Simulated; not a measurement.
# SnPt: single points about a listed cell

A set of self-consistent runs on SnPt under swapped elements, distortions that keep the symmetry, to map its energy surface near the listed cell.

Program: an electronic-structure code. Level of theory: DFT PBE, scalar-relativistic, plane waves, PAW. These are calculated values, not measurements.

1 further run of the same task is left out (set aside as unsound or not needed).

### 1 The structure to begin with

The structure is hexagonal, space group P6_3/mmc (No. 194). Conventional cell: a = 4.101 Å, b = 4.101 Å, c = 5.441 Å, α = 90.00°, β = 90.00°, γ = 120.00°. Sn (site symmetry -6m2) has 6 Pt at 2.73 Å as nearest neighbours. Pt (site symmetry -3m) has 2 Pt at 2.72 Å and 6 Sn at 2.73 Å as nearest neighbours.

As a file:

```
Sn Pt
1.0
     4.10140    0.00000    0.00000
    -2.05070    3.55192    0.00000
     0.00000    0.00000    5.44050
Sn Pt
2 2
Direct
  0.33333 0.66667 0.25000
  0.66667 0.33333 0.75000
  0.00000 0.00000 0.00000
  0.00000 0.00000 0.50000
```

The structure comes from the Crystallography Open Database.

### 2 A distortion that keeps the symmetry

Against the listed cell: strain xx, yy, zz, yz, xz, xy = +1.1, +1.1, -7.9, +0.0, +0.0, +0.0 %.

input.yaml reads:

```yaml
crystal:
  lattice:
    - [4.148239481, 0.0, 0.0]
    - [-2.0741197405, 3.5924807715, 0.0]
    - [0.0, 0.0, 5.01298551]
  atoms:
    - { symbol: Sn, position: [0.3333333333, 0.6666666667, 0.25] }
    - { symbol: Sn, position: [0.6666666667, 0.3333333333, 0.75] }
    - { symbol: Pt, position: [0.0, 0.0, 0.0] }
    - { symbol: Pt, position: [0.0, 0.0, 0.5] }
basis:
  ecutwfc: 420
kpoints:
  mp_grid: { grid: [12, 12, 8] }
hamiltonian:
  xc: pbe
scf:
  occupations: { method: gaussian, width: 0.1 }
output:
  forces: true
  stress: true
  eigenvalues: true
```

Command:

```sh
dft run input.yaml --threads 1 --pin off --max-ram 1331MiB --backend cpu --events-out ev --progress --plain --runs-dir out
```

Standard output (excerpt; [...] marks lines left out):

```text
Warning: RAYON_NUM_THREADS=1 ignored (pool sized by the plan → 1); use --threads N
[...]
Pseudopotentials: kind: paw
Pseudopotential: Sn, paw, valence charge 14, recommended cutoff 420 eV (normal), Sn.paw
Pseudopotential: Pt, paw, valence charge 18, recommended cutoff 420 eV (normal), Pt.paw
Functional definition: PBE
[...]
Crystal: 4 atoms, lattice volume = 74.706 Å³
Basis set: ecut = 420 eV, 1439 PW (Γ), exchange–correlation on 60×60×72 points (8 copies of the dense FFT grid, shifted against one another)
Bands: 39, of which v1, the nominal top of the filled ones, is band 32 counted from 1 (31 counted from 0)
Symmetry: 24 space group operations
Space group: P63/mmc (ITA 194), of the structure as read, at distance tolerance 4.2e-5 Å
k-points: 95 of 1152
[...]
SCF iter   1: F=—  HF=-37095.815258 eV  |F-HF|=—  |Δ(HF+E_count)|=         —  Δρ=2.60e-3  dr2=2.33e-3  ethr=1.77e-3  ⟨swp⟩=6.3  Hψ=14665  notcnv=0  defer=18
[...]
SCF iter   6: F=-37095.815418 eV  HF=-37095.815418 eV  |F-HF|=3.15e-8  |Δ(HF+E_count)|=   2.87e-8  Δρ=8.31e-6  dr2=7.02e-8  ethr=1.56e-10  ⟨swp⟩=8.8  Hψ=15594  notcnv=0
[...]
SCF converged after 6 iterations
Free energy (F): -37095.815418 eV
[...]
E sigma→0 (E₀):  -37095.812234 eV
Entropy (-TS):   -0.006368 eV (-1.592 meV/atom)
Fermi energy:    17.761678 eV
[...]
--- Forces (eV/Å), atoms counted from 1 ---
  atom   1  Sn    -0.00000000     0.00000000     0.00000000
  atom   2  Sn     0.00000000    -0.00000000    -0.00000000
  atom   3  Pt    -0.00000000    -0.00000000     0.00000000
  atom   4  Pt    -0.00000000     0.00000000     0.00000000
[...]
--- Stress (GPa, compression-positive) ---
       13.162611      -0.000000      -0.000000
       -0.000000      13.162611      -0.000000
       -0.000000      -0.000000      43.111437
  P = ⅓ Tr σ = 23.1456 GPa (231.456 kbar)
--- Band table (eV; the first three rows and the last of 95) ---
[...]
```

It took 26 s on 1 thread of an x86-64 CPU, shared host; peak memory 0.5 GiB.

### 3 Changed: ecutwfc 40.4 Ry, dr2_threshold 1.0e-08

Changes to input.yaml since step 2:

```diff
@@ -11,3 +11,3 @@
 basis:
-  ecutwfc: 420
+  ecutwfc: "40.4 Ry"
 kpoints:
@@ -18,5 +18,6 @@
   occupations: { method: gaussian, width: 0.1 }
+  convergence: { dr2_threshold: 1.0e-08 }
 output:
   forces: true
+  eigenvalues: true
   stress: true
-  eigenvalues: true
```

Command:

```sh
dft run input.yaml --threads 1 --pin off --max-ram 1331MiB --backend cpu --events-out ev --progress --plain --runs-dir out
```

Standard output (excerpt; [...] marks lines left out):

```text
Warning: output.stress: scf.convergence.dr2_threshold = 1e-8 eV is looser than the 4e-10 eV advised for a printed stress (1e-10 eV for each atom of the cell: 4). What an SCF threshold leaves in a stress goes as its square root, and in the free energy as the threshold itself, and one [...]
Warning: RAYON_NUM_THREADS=1 ignored (pool sized by the plan → 1); use --threads N
[...]
[... 4 set-up lines as earlier in the session ...]
[...]
Crystal: 4 atoms, lattice volume = 74.706 Å³
Basis set: ecut = 549.6700021689576 eV, 2173 PW (Γ), exchange–correlation on 64×64×80 points (8 copies of the dense FFT grid, shifted against one another)
Bands: 39, of which v1, the nominal top of the filled ones, is band 32 counted from 1 (31 counted from 0)
[... 2 set-up lines as earlier in the session ...]
k-points: 95 of 1152
[...]
SCF iter   1: F=—  HF=-37095.825094 eV  |F-HF|=—  |Δ(HF+E_count)|=         —  Δρ=2.63e-3  dr2=2.35e-3  ethr=1.77e-3  ⟨swp⟩=6.4  Hψ=14818  notcnv=0  defer=16
[...]
SCF iter   8: F=-37095.825168 eV  HF=-37095.825168 eV  |F-HF|=3.64e-11  |Δ(HF+E_count)|=   3.80e-9  Δρ=8.02e-7  dr2=6.28e-10  ethr=1.56e-11  ⟨swp⟩=8.6  Hψ=15086  notcnv=0
[...]
SCF converged after 8 iterations
Free energy (F): -37095.825168 eV
[...]
E sigma→0 (E₀):  -37095.821983 eV
Entropy (-TS):   -0.006370 eV (-1.592 meV/atom)
Fermi energy:    17.760964 eV
[...]
--- Forces (eV/Å), atoms counted from 1 ---
  atom   1  Sn    -0.00000000     0.00000000     0.00000000
  atom   2  Sn     0.00000000     0.00000000    -0.00000000
  atom   3  Pt    -0.00000000     0.00000000     0.00000000
  atom   4  Pt    -0.00000000     0.00000000     0.00000000
[...]
--- Stress (GPa, compression-positive) ---
       13.103281       0.000000      -0.000000
       -0.000000      13.103281       0.000000
       -0.000000      -0.000000      43.059291
  P = ⅓ Tr σ = 23.0886 GPa (230.886 kbar)
--- Band table (eV; the first three rows and the last of 95) ---
[...]
```

It took 38 s on 1 thread of an x86-64 CPU, shared host; peak memory 0.58 GiB.

| run | ending | energy change | pressure (GPa) | gap (eV) | force (eV/Å) | cycles | time |
| --- | --- | --- | --- | --- | --- | --- | --- |
| step 2 | converged | 0 | 23.1 | 0.00 | 0.00 | 6 | 26 s |
| variant | converged | -2.4 meV/atom | 23.1 | 0.00 | 0.00 | 8 | 38 s |

Changing the cutoff and convergence setting moves the energy by -2.4 meV/atom. More plane waves (549.67 against 420 eV) lower the energy, so the reference carries about that much basis error. Cost: 8 SCF cycles against 6, 38 s against 26 s.

### 4 A change within the space group

Against the listed cell: strain xx, yy, zz, yz, xz, xy = +1.3, +1.3, -7.7, +0.0, +0.0, +0.0 %.

Changes to input.yaml since step 2:

```diff
@@ -2,5 +2,5 @@
   lattice:
-    - [4.148239481, 0.0, 0.0]
-    - [-2.0741197405, 3.5924807715, 0.0]
-    - [0.0, 0.0, 5.01298551]
+    - [4.1541865131, 0.0, 0.0]
+    - [-2.0770932566, 3.5976310524, 0.0]
+    - [0.0, 0.0, 5.020874235]
   atoms:
```

Command:

```sh
dft run input.yaml --threads 1 --pin off --max-ram 1331MiB --backend cpu --events-out ev --progress --plain --runs-dir out
```

Standard output (excerpt; [...] marks lines left out):

```text
Warning: RAYON_NUM_THREADS=1 ignored (pool sized by the plan → 1); use --threads N
[...]
[... 4 set-up lines as earlier in the session ...]
[...]
Crystal: 4 atoms, lattice volume = 75.038 Å³
Basis set: ecut = 420 eV, 1439 PW (Γ), exchange–correlation on 60×60×72 points (8 copies of the dense FFT grid, shifted against one another)
Bands: 39, of which v1, the nominal top of the filled ones, is band 32 counted from 1 (31 counted from 0)
[... 2 set-up lines as earlier in the session ...]
k-points: 95 of 1152
[...]
SCF iter   1: F=—  HF=-37095.863472 eV  |F-HF|=—  |Δ(HF+E_count)|=         —  Δρ=2.59e-3  dr2=2.40e-3  ethr=1.77e-3  ⟨swp⟩=6.3  Hψ=14649  notcnv=0  defer=14
[...]
SCF iter   6: F=-37095.863612 eV  HF=-37095.863612 eV  |F-HF|=9.48e-9  |Δ(HF+E_count)|=   9.98e-8  Δρ=5.61e-6  dr2=2.41e-8  ethr=1.56e-10  ⟨swp⟩=8.5  Hψ=15640  notcnv=0
[...]
SCF converged after 6 iterations
Free energy (F): -37095.863612 eV
[...]
E sigma→0 (E₀):  -37095.860395 eV
Entropy (-TS):   -0.006435 eV (-1.609 meV/atom)
Fermi energy:    17.659648 eV
[...]
--- Forces (eV/Å), atoms counted from 1 ---
  atom   1  Sn     0.00000000     0.00000000     0.00000000
  atom   2  Sn    -0.00000000    -0.00000000     0.00000000
  atom   3  Pt     0.00000000    -0.00000000     0.00000000
  atom   4  Pt     0.00000000    -0.00000000    -0.00000000
[...]
--- Stress (GPa, compression-positive) ---
       12.315474       0.000000       0.000000
        0.000000      12.315474      -0.000000
        0.000000      -0.000000      41.657774
  P = ⅓ Tr σ = 22.0962 GPa (220.962 kbar)
--- Band table (eV; the first three rows and the last of 95) ---
[...]
```

Run time: 24 s. Hardware: 1 thread of an x86-64 CPU, shared host; peak memory 0.5 GiB.

### 5 Variant: xc r2scan, accuracy low, ecutwfc left out

Changes to input.yaml since step 4:

```diff
@@ -10,4 +10,2 @@
     - { symbol: Pt, position: [0.0, 0.0, 0.5] }
-basis:
-  ecutwfc: 420
 kpoints:
@@ -15,3 +13,3 @@
 hamiltonian:
-  xc: pbe
+  xc: r2scan
 scf:
@@ -20,3 +18,4 @@
   forces: true
+  eigenvalues: true
   stress: true
-  eigenvalues: true
+accuracy: low
```

Command:

```sh
dft run input.yaml --threads 1 --pin off --max-ram 1331MiB --backend cpu --events-out ev --progress --plain --runs-dir out
```

Standard output (excerpt; [...] marks lines left out):

```text
settings of this run that can trade accuracy for cost: accuracy: low. Do not mix this run's numbers with those of runs without the same settings; the input reference describes each key
Warning: RAYON_NUM_THREADS=1 ignored (pool sized by the plan → 1); use --threads N
[...]
[... 1 set-up line as earlier in the session ...]
Pseudopotential: Sn, paw, valence charge 14, recommended cutoff 500 eV (meta_gga), Sn.paw
Pseudopotential: Pt, paw, valence charge 18, recommended cutoff 500 eV (meta_gga), Pt.paw
Functional definition: r2SCAN
[...]
Crystal: 4 atoms, lattice volume = 75.038 Å³
Basis set: ecut = 500 eV, 1885 PW (Γ), exchange–correlation on 96×96×120 points (27 copies of the dense FFT grid, shifted against one another)
Bands: 39, of which v1, the nominal top of the filled ones, is band 32 counted from 1 (31 counted from 0)
[... 1 set-up line as earlier in the session ...]
[...]
SCF converged after 8 iterations
Free energy (F): -37152.598062 eV
[...]
E sigma→0 (E₀):  -37152.595157 eV
Entropy (-TS):   -0.005812 eV (-1.453 meV/atom)
Fermi energy:    17.537673 eV
[...]
--- Forces (eV/Å), atoms counted from 1 ---
  atom   1  Sn     0.00000000     0.00000000     0.00000000
  atom   2  Sn    -0.00000000    -0.00000000     0.00000000
  atom   3  Pt     0.00000000    -0.00000000    -0.00000000
  atom   4  Pt    -0.00000000     0.00000000     0.00000000
[...]
--- Stress (GPa, compression-positive) ---
        7.871542       0.000000       0.000000
        0.000000       7.871542      -0.000000
        0.000000      -0.000000      38.199312
  P = ⅓ Tr σ = 17.9808 GPa (179.808 kbar)
--- Band table (eV; the first three rows and the last of 95) ---
[...]
settings of this run that can trade accuracy for cost: accuracy: low. Do not mix this run's numbers with those of runs without the same settings; the input reference describes each key
```

It took 55 s on 1 thread of an x86-64 CPU, shared host; peak memory 0.62 GiB.

| run | ending | energy change | pressure (GPa) | gap (eV) | force (eV/Å) | cycles | time |
| --- | --- | --- | --- | --- | --- | --- | --- |
| step 4 | converged | - | 22.1 | 0.00 | 0.00 | 6 | 24 s |
| variant | converged | not comparable | 18.0 | 0.00 | 0.00 | 8 | 55 s |

Total energies don't compare across a change of functional; the pressure goes from 22.1 to 18.0 GPa. The accuracy level and cutoff changed too. Cost: 8 SCF cycles against 6, 55 s against 24 s.

### 6 A change within the space group

Against the listed cell: strain xx, yy, zz, yz, xz, xy = -1.5, -1.5, +7.5, +0.0, +0.0, +0.0 %.

Changes to input.yaml since step 4:

```diff
@@ -2,5 +2,5 @@
   lattice:
-    - [4.1541865131, 0.0, 0.0]
-    - [-2.0770932566, 3.5976310524, 0.0]
-    - [0.0, 0.0, 5.020874235]
+    - [4.0391832157, 0.0, 0.0]
+    - [-2.0195916079, 3.4980352753, 0.0]
+    - [0.0, 0.0, 5.847612615]
   atoms:
@@ -22 +22,2 @@
   eigenvalues: true
+  populations: true
```

Command:

```sh
dft run input.yaml --threads 1 --pin off --max-ram 1331MiB --backend cpu --events-out ev --progress --plain --runs-dir out
```

Standard output (excerpt; [...] marks lines left out):

```text
Warning: RAYON_NUM_THREADS=1 ignored (pool sized by the plan → 1); use --threads N
[...]
[... 4 set-up lines as earlier in the session ...]
[...]
Crystal: 4 atoms, lattice volume = 82.622 Å³
Basis set: ecut = 420 eV, 1627 PW (Γ), exchange–correlation on 54×54×80 points (8 copies of the dense FFT grid, shifted against one another)
Bands: 39, of which v1, the nominal top of the filled ones, is band 32 counted from 1 (31 counted from 0)
[... 1 set-up line as earlier in the session ...]
Space group: P63/mmc (ITA 194), of the structure as read, at distance tolerance 4.4e-5 Å
k-points: 95 of 1152
[...]
SCF iter   1: F=—  HF=-37096.523100 eV  |F-HF|=—  |Δ(HF+E_count)|=         —  Δρ=2.07e-3  dr2=2.46e-3  ethr=1.77e-3  ⟨swp⟩=7.0  Hψ=15081  notcnv=0  defer=1
[...]
SCF converged after 7 iterations
Free energy (F): -37096.523831 eV
[...]
E sigma→0 (E₀):  -37096.517682 eV
Entropy (-TS):   -0.012298 eV (-3.074 meV/atom)
Fermi energy:    15.613696 eV
[...]
--- Forces (eV/Å), atoms counted from 1 ---
  atom   1  Sn     0.00000000     0.00000000     0.00000000
  atom   2  Sn    -0.00000000    -0.00000000     0.00000000
  atom   3  Pt    -0.00000000     0.00000000    -0.00000000
  atom   4  Pt    -0.00000000     0.00000000     0.00000000
[...]
--- Stress (GPa, compression-positive) ---
        4.013544       0.000000       0.000000
       -0.000000       4.013544       0.000000
        0.000000       0.000000      -4.570848
  P = ⅓ Tr σ = 1.1521 GPa (11.521 kbar)
--- Band table (eV; the first three rows and the last of 95) ---
[...]
--- Löwdin populations: 4 sites ---
  site symbol       q [e]
     0     Sn     14.0473
     1     Sn     14.0473
     2     Pt     17.8180
     3     Pt     17.8180
  spilling = 0.004210 (of n_electrons = 64.000000)
```

It took 31 s on 1 thread of an x86-64 CPU, shared host; peak memory 0.5 GiB.

Per atom:

| atom | Löwdin electrons |
| --- | --- |
| Sn1 | 14.05 |
| Sn2 | 14.05 |
| Pt3 | 17.82 |
| Pt4 | 17.82 |

The Löwdin counts miss 0.27 of the 64 electrons, which the atomic orbitals do not span, so they are no charges.

### 7 One element swapped: Sn → Pb, first probe

What differs from the listed cell: Pb takes all sites of Sn, and lengths are scaled by 1.015 as a first guess of the size; strain xx, yy, zz, yz, xz, xy = +0.0, +0.0, +0.0, +0.0, +0.0, +0.0 %.

input.yaml reads:

```yaml
crystal:
  lattice:
    - [4.1656233979, 0.0, 0.0]
    - [-2.082811699, 3.6075356851, 0.0]
    - [0.0, 0.0, 5.5256902374]
  atoms:
    - { symbol: Pb, position: [0.3333333333, 0.6666666667, 0.25] }
    - { symbol: Pb, position: [0.6666666667, 0.3333333333, 0.75] }
    - { symbol: Pt, position: [0.0, 0.0, 0.0] }
    - { symbol: Pt, position: [0.0, 0.0, 0.5] }
basis:
  ecutwfc: 420
kpoints:
  mp_grid: { grid: [6, 6, 4] }
hamiltonian:
  xc: pbe
scf:
  occupations: { method: gaussian, width: 0.1 }
output:
  forces: true
  stress: true
  eigenvalues: true
```

Command:

```sh
dft run input.yaml --threads 1 --pin off --max-ram 1331MiB --backend cpu --events-out ev --progress --plain --runs-dir out
```

Standard output (excerpt; [...] marks lines left out):

```text
[...]
SCF converged after 6 iterations
Free energy (F): -48859.355647 eV
[...]
E sigma→0 (E₀):  -48859.353128 eV
Entropy (-TS):   -0.005038 eV (-1.259 meV/atom)
Fermi energy:    16.575863 eV
[...]
--- Forces (eV/Å), atoms counted from 1 ---
  atom   1  Pb    -0.00000000    -0.00000000     0.00000000
  atom   2  Pb     0.00000000     0.00000000     0.00000000
  atom   3  Pt     0.00000000     0.00000000     0.00000000
  atom   4  Pt    -0.00000000     0.00000000     0.00000000
[...]
--- Stress (GPa, compression-positive) ---
       14.166202       0.000000       0.000000
       -0.000000      14.166202       0.000000
        0.000000       0.000000       9.963902
  P = ⅓ Tr σ = 12.7654 GPa (127.654 kbar)
--- Band table (eV; the first three rows and the last of 21) ---
[...]
```

It took 6.8 s on 1 thread of an x86-64 CPU, shared host; peak memory 0.39 GiB.

### 8 One element swapped: Sn → Pb

Changes to input.yaml since step 7:

```diff
@@ -13,3 +13,3 @@
 kpoints:
-  mp_grid: { grid: [6, 6, 4] }
+  mp_grid: { grid: [12, 12, 8] }
 hamiltonian:
```

Command:

```sh
dft run input.yaml --threads 1 --pin off --max-ram 1331MiB --backend cpu --events-out ev --progress --plain --runs-dir out
```

Standard output (excerpt; [...] marks lines left out):

```text
Warning: RAYON_NUM_THREADS=1 ignored (pool sized by the plan → 1); use --threads N
[...]
[... 1 set-up line as earlier in the session ...]
Pseudopotential: Pb, paw, valence charge 14, recommended cutoff 420 eV (normal), Pb.paw
[... 2 set-up lines as earlier in the session ...]
[...]
Crystal: 4 atoms, lattice volume = 83.038 Å³
Basis set: ecut = 420 eV, 1597 PW (Γ), exchange–correlation on 60×60×80 points (8 copies of the dense FFT grid, shifted against one another)
Bands: 39, of which v1, the nominal top of the filled ones, is band 32 counted from 1 (31 counted from 0)
[... 2 set-up lines as earlier in the session ...]
k-points: 95 of 1152
[...]
SCF iter   1: F=—  HF=-48859.385331 eV  |F-HF|=—  |Δ(HF+E_count)|=         —  Δρ=2.98e-3  dr2=2.68e-3  ethr=1.77e-3  ⟨swp⟩=7.3  Hψ=15712  notcnv=0  defer=15
[...]
SCF iter   6: F=-48859.386122 eV  HF=-48859.386122 eV  |F-HF|=8.88e-10  |Δ(HF+E_count)|=   2.84e-8  Δρ=1.11e-6  dr2=8.86e-10  ethr=3.03e-11  ⟨swp⟩=7.8  Hψ=16955  notcnv=0
[...]
SCF converged after 6 iterations
Free energy (F): -48859.386122 eV
[...]
E sigma→0 (E₀):  -48859.382321 eV
Entropy (-TS):   -0.007602 eV (-1.901 meV/atom)
Fermi energy:    16.637642 eV
[...]
--- Forces (eV/Å), atoms counted from 1 ---
  atom   1  Pb    -0.00000000    -0.00000000     0.00000000
  atom   2  Pb     0.00000000     0.00000000     0.00000000
  atom   3  Pt    -0.00000000    -0.00000000    -0.00000000
  atom   4  Pt    -0.00000000     0.00000000    -0.00000000
[...]
--- Stress (GPa, compression-positive) ---
       14.182780      -0.000000       0.000000
       -0.000000      14.182780       0.000000
        0.000000       0.000000      10.144920
  P = ⅓ Tr σ = 12.8368 GPa (128.368 kbar)
--- Band table (eV; the first three rows and the last of 95) ---
[...]
```

Run time: 26 s. Hardware: 1 thread of an x86-64 CPU, shared host; peak memory 0.52 GiB.

### 9 All points side by side

```
step                                  case  energy (meV/atom)  pressure (GPa)  largest force (eV/Å)  gap on the mesh (eV)
   2  a distortion that keeps the symmetry               +0.0            23.1                  0.00                  0.00
   4       a change within the space group              -12.0            22.1                  0.00                  0.00
   6       a change within the space group             -176.4             1.2                  0.00                  0.00
   8          one element swapped: Sn → Pb                n/a            12.8                  0.00                  0.00
```

Energies are counted from step 2, with the smearing taken to zero. Other atoms or functionals have another zero of energy (n/a). A gap of 0.00 means none on the mesh at this level.

What this shows: The distorted cells of the listed formula and level show no gap on the mesh. The runs treat Pb, Pt without spin-orbit coupling.
